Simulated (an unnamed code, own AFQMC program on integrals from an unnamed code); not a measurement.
# The aluminium atom (doublet): AFQMC on the coupled-cluster ladder, 6-31G

How near does AFQMC come to the top of the ladder for the aluminium atom (doublet)?

The runs use the unnamed code, Gaussian basis, and an in-house AFQMC program on its integrals; all values are calculated; 6-31G, frozen cores.

Plan: Full CI; PBE (unrestricted); r2SCAN (unrestricted); PBE0 (unrestricted); B3LYP (unrestricted); wB97M-V (unrestricted); CCSD(T) on UHF; B2PLYP (unrestricted); Full CI; Full CI (quartet); Phaseless AFQMC, CISD trial on UHF; Phaseless AFQMC, single-determinant trial on UHF.

1 further run of the same task is left out (it didn't finish).

## 1. The atom

A free atom, in its lowest state of this spin that the program finds.

1 atom, charge 0, spin multiplicity 2.

## 2. Full CI

The input, in.yaml:

```yaml
crystal:
  periodic: [false, false, false]
  atoms:
    - {symbol: Al, position_ang: [0.000000, 0.000000, 0.000000]}
basis:
  gaussian: {orbitals: 6-31G}
magnetization: {spin_polarized: false, initial_magnetization: 1}
correlation: {method: fci, electrons: outside_noble_gas}
```

Run with:

```console
> dft run in.yaml --threads 1 --pin off --events-out ev --progress --plain --max-ram 16896MiB --backend cuda --devices 0, --max-vram 18GiB
```

What it wrote:

```text
Functional definition: HF
  name "HF"
  cite "Fock, Z. Phys. 61, 126 (1930) doi:10.1007/BF01340294"
  parent pbe
  exchange = exact_x
  correlation = 0
78 factors; integrals over basis functions are off by at most 2.0e-8 eV
mean field evaluation 1: about -6581.0456 eV, gradient 2.1e0 eV
mean field evaluation 2: about -6581.0456 eV, gradient 2.1e0 eV
mean field evaluation 4: about -6581.1900 eV, gradient 2.2e-1 eV
mean field evaluation 8: about -6581.1872 eV, gradient 1.5e-6 eV
mean field evaluation 16: about -6581.1872 eV, gradient 1.3e-3 eV
mean field evaluation 32: about -6581.1872 eV, gradient 3.2e-4 eV
mean field -6581.18720208 eV, -241.8541687876 hartree, gradient 2.1e-6 eV, S^2 0.750000; 3 other end points of the search recorded, 0 dependent functions left out
5 core orbitals not correlated: weight in the atoms' cores, before any rotation towards them, 1.000 or more for the frozen orbitals, at most 0.000 for the correlated occupied ones
reference -6581.18720208 eV, -241.8541687876 hartree; 2, 1 occupied and 6, 7 virtual orbitals, 78 factors
state -6581.98690299 eV, -241.8835572540 hartree
Total energy: -6581.98690299 eV, -241.8835572540 hartree
```

Run time: 1.8 s. Hardware: 1 × NVIDIA H100 80GB HBM3 with 1 thread of AMD EPYC 7R13 (Zen 3), shared host.

From the report: 32 determinants, symmetry B3u.

## 3. PBE (unrestricted)

The input, in.yaml:

```yaml
crystal:
  periodic: [false, false, false]
  atoms:
    - {symbol: Al, position_ang: [0.000000, 0.000000, 0.000000]}
basis:
  gaussian: {orbitals: 6-31G}
magnetization: {spin_polarized: true, initial_magnetization: 1}
hamiltonian: {xc: {name: PBE}}
output: {orbitals: {seedname: orbitals}}
```

Run with:

```console
> dft run in.yaml --threads 1 --pin off --events-out ev --progress --plain --max-ram 5632MiB --backend cpu
```

What it wrote:

```text
Functional definition: PBE
  name "PBE"
  cite "Perdew, Burke & Ernzerhof, Phys. Rev. Lett. 77, 3865 (1996) doi:10.1103/PhysRevLett.77.3865"
  parent pbe
  parameter kappa = 0.804
  parameter beta = 0.06672455060314922
  exchange = pbe_x(kappa = kappa, mu = beta*pi^2/3)
  correlation = pbe_c(beta = beta)
59 factors; integrals over basis functions are off by at most 7.9e-5 eV
mean field evaluation 1: about -6590.7360 eV, gradient 8.2e-1 eV
mean field evaluation 2: about -6590.7493 eV, gradient 3.2e-1 eV
mean field evaluation 4: about -6590.7432 eV, gradient 2.8e-2 eV
mean field evaluation 8: about -6590.7432 eV, gradient 7.8e-5 eV
mean field evaluation 16: about -6590.7644 eV, gradient 2.7e-1 eV
mean field -6590.74323753 eV, -242.2053466129 hartree, gradient 7.8e-5 eV, S^2 0.750034; 1 other end points of the search recorded, 0 dependent functions left out
reference -6590.74326257 eV, -242.2053475332 hartree; 7, 6 occupied and 6, 7 virtual orbitals, 59 factors
Total energy: -6590.74326257 eV, -242.2053475332 hartree
```

Wall time 0.28 s (1 thread of AMD EPYC 7R13 (Zen 3), shared host).

From the report: ⟨S²⟩ of the determinant 0.750 (pure doublet: 0.75).

## 4. r2SCAN (unrestricted)

Changes to in.yaml since step 3:

```diff
@@ -7,3 +7,2 @@
 magnetization: {spin_polarized: true, initial_magnetization: 1}
-hamiltonian: {xc: {name: PBE}}
-output: {orbitals: {seedname: orbitals}}
+hamiltonian: {xc: {name: r2SCAN}}
```

Launched as before.

What it wrote, shortened:

```text
Functional definition: r2SCAN
  name "r2SCAN"
  cite "Furness, Kaplan, Ning, Perdew & Sun, J. Phys. Chem. Lett. 11, 8208 (2020) doi:10.1021/acs.jpclett.0c02405"
  cite "Furness, Kaplan, Ning, Perdew & Sun, J. Phys. Chem. Lett. 11, 9248 (2020) doi:10.1021/acs.jpclett.0c03077"
  parent r2scan
[...]
59 factors; integrals over basis functions are off by at most 7.9e-5 eV
[...]
mean field -6593.57310293 eV, -242.3093422482 hartree, gradient 8.5e-6 eV, S^2 0.750029; 3 other end points of the search recorded, 0 dependent functions left out
reference -6593.57311515 eV, -242.3093426972 hartree; 7, 6 occupied and 6, 7 virtual orbitals, 59 factors
Total energy: -6593.57311515 eV, -242.3093426972 hartree
```

It took 1.1 s on 1 thread of AMD EPYC 7R13 (Zen 3), shared host.

From the report: ⟨S²⟩ of the determinant 0.750 (pure doublet: 0.75).

## 5. PBE0 (unrestricted)

Changes to in.yaml since step 4:

```diff
@@ -7,2 +7,3 @@
 magnetization: {spin_polarized: true, initial_magnetization: 1}
-hamiltonian: {xc: {name: r2SCAN}}
+hamiltonian: {xc: {name: PBE0}}
+output: {orbitals: {seedname: orbitals}}
```

Same command.

What it wrote:

```text
Functional definition: PBE0
  name "PBE0"
  cite "Adamo & Barone, J. Chem. Phys. 110, 6158 (1999) doi:10.1063/1.478522"
  cite "Perdew, Burke & Ernzerhof, Phys. Rev. Lett. 77, 3865 (1996) doi:10.1103/PhysRevLett.77.3865"
  parent pbe
  parameter a = 0.25
  parameter kappa = 0.804
  parameter beta = 0.06672455060314922
  exchange = (1 - a)*pbe_x(kappa = kappa, mu = beta*pi^2/3) + a*exact_x
  correlation = pbe_c(beta = beta)
59 factors; integrals over basis functions are off by at most 7.9e-5 eV
mean field evaluation 1: about -6591.3782 eV, gradient 6.3e-1 eV
mean field evaluation 2: about -6591.3859 eV, gradient 1.1e-1 eV
mean field evaluation 4: about -6591.3807 eV, gradient 2.1e-2 eV
mean field evaluation 8: about -6591.3807 eV, gradient 9.0e-5 eV
mean field evaluation 16: about -6591.3807 eV, gradient 4.1e-3 eV
mean field -6591.38069261 eV, -242.2287726553 hartree, gradient 9.9e-7 eV, S^2 0.750051; 1 other end points of the search recorded, 0 dependent functions left out
reference -6591.38071137 eV, -242.2287733444 hartree; 7, 6 occupied and 6, 7 virtual orbitals, 59 factors
Total energy: -6591.38071137 eV, -242.2287733444 hartree
```

It took 0.31 s on 1 thread of AMD EPYC 7R13 (Zen 3), shared host.

From the report: ⟨S²⟩ of the determinant 0.750 (pure doublet: 0.75).

## 6. B3LYP (unrestricted)

Changes to in.yaml since step 5:

```diff
@@ -7,3 +7,2 @@
 magnetization: {spin_polarized: true, initial_magnetization: 1}
-hamiltonian: {xc: {name: PBE0}}
-output: {orbitals: {seedname: orbitals}}
+hamiltonian: {xc: {name: B3LYP}}
```

The command is unchanged.

What it wrote, shortened:

```text
Functional definition: B3LYP
  name "B3LYP"
  cite "Stephens, Devlin, Chabalowski & Frisch, J. Phys. Chem. 98, 11623 (1994) doi:10.1021/j100096a001"
  cite "Becke, Phys. Rev. A 38, 3098 (1988) doi:10.1103/PhysRevA.38.3098"
  cite "Lee, Yang & Parr, Phys. Rev. B 37, 785 (1988) doi:10.1103/PhysRevB.37.785"
  cite "Vosko, Wilk & Nusair, Can. J. Phys. 58, 1200 (1980) doi:10.1139/p80-159"
[...]
59 factors; integrals over basis functions are off by at most 7.9e-5 eV
[...]
mean field -6595.10828286 eV, -242.3657590703 hartree, gradient 1.4e-6 eV, S^2 0.750002; 1 other end points of the search recorded, 0 dependent functions left out
reference -6595.10842802 eV, -242.3657644048 hartree; 7, 6 occupied and 6, 7 virtual orbitals, 59 factors
Total energy: -6595.10842802 eV, -242.3657644048 hartree
```

Wall time 0.3 s (1 thread of AMD EPYC 7R13 (Zen 3), shared host).

From the report: ⟨S²⟩ of the determinant 0.750 (pure doublet: 0.75).

## 7. wB97M-V (unrestricted)

Changes to in.yaml since step 6:

```diff
@@ -7,2 +7,3 @@
 magnetization: {spin_polarized: true, initial_magnetization: 1}
-hamiltonian: {xc: {name: B3LYP}}
+hamiltonian: {xc: {name: wB97M-V}}
+output: {orbitals: {seedname: orbitals}}
```

Same command.

What it wrote, shortened:

```text
Functional definition: wB97M-V
  name "wB97M-V"
  cite "Mardirossian & Head-Gordon, J. Chem. Phys. 144, 214110 (2016) doi:10.1063/1.4952647"
  cite "Becke, J. Chem. Phys. 107, 8554 (1997) doi:10.1063/1.475007"
  cite "Vydrov & Van Voorhis, J. Chem. Phys. 133, 244103 (2010) doi:10.1063/1.3521275"
  # Of w^i u^j: cxij and so on, Table III.
[...]
  gx(w, u) = 1 - cx + cx01*u + cx10*w
  gss(w, u) = css00 + css04*u^4 + css10*w + css20*w^2 + css43*w^4*u^3
  gos(w, u) = cos00 + cos10*w + (cos20 + cos21*u)*w^2 + (cos60 + cos61*u)*w^6
[...]
      + integral(e_c_pw_mod_opposite_spin*gos(b97_w_opposite, b97_u_opposite)) + vv10(b, c)
59 factors; integrals over basis functions are off by at most 7.9e-5 eV
29 factors; integrals over basis functions are off by at most 1.5e-4 eV
[...]
mean field -6594.12848136 eV, -242.3297520290 hartree, gradient 7.3e-5 eV, S^2 0.750009; 0 other end points of the search recorded, 0 dependent functions left out
reference -6594.12850667 eV, -242.3297529594 hartree; 7, 6 occupied and 6, 7 virtual orbitals, 59 factors
Total energy: -6594.12850667 eV, -242.3297529594 hartree
```

Wall time 0.64 s (1 thread of AMD EPYC 7R13 (Zen 3), shared host).

From the report: ⟨S²⟩ of the determinant 0.750 (pure doublet: 0.75).

## 8. CCSD(T) on UHF

The input, in.yaml:

```yaml
crystal:
  periodic: [false, false, false]
  atoms:
    - {symbol: Al, position_ang: [0.000000, 0.000000, 0.000000]}
basis:
  gaussian: {orbitals: 6-31G}
magnetization: {spin_polarized: true, initial_magnetization: 1}
correlation: {method: ccsd_t, electrons: outside_noble_gas, hamiltonian_folder: ham}
```

Run with:

```console
> dft run in.yaml --threads 1 --pin off --events-out ev --progress --plain --max-ram 16896MiB --backend cuda --devices 0, --max-vram 18GiB
```

What it wrote, shortened:

```text
Functional definition: HF
  name "HF"
  cite "Fock, Z. Phys. 61, 126 (1930) doi:10.1007/BF01340294"
  parent pbe
[...]
59 factors; integrals over basis functions are off by at most 7.9e-5 eV
[...]
mean field -6581.18767953 eV, -241.8541863335 hartree, gradient 1.3e-6 eV, S^2 0.750096; 6 other end points of the search recorded, 0 dependent functions left out
5 core orbitals not correlated: weight in the atoms' cores, before any rotation towards them, 1.000 or more for the frozen orbitals, at most 0.000 for the correlated occupied ones
reference -6581.18767953 eV, -241.8541863335 hartree; 2, 1 occupied and 6, 7 virtual orbitals, 59 factors
second order -0.46061680 eV of doubles, -0.00000000 eV of singles
cycle   1  -0.65308084 eV  change   -1.9e-1 eV  update   5.6e-2
[...]
cycle   9  -0.79496972 eV  change   -3.7e-6 eV  update   6.4e-7
perturbative correction -0.00287720 eV, -0.0001057353 hartree
Total energy: -6581.98552646 eV, -241.8835066672 hartree
```

It took 2.6 s on 1 × NVIDIA H100 80GB HBM3 with 1 thread of AMD EPYC 7R13 (Zen 3), shared host.

From the report: ⟨S²⟩ of the determinant 0.750 (pure doublet: 0.75); correlation -0.7978 eV; T1 0.008; largest double amplitude 0.11.

This run also writes the integrals to the folder ham.

(Continued in part 2 of 2.)
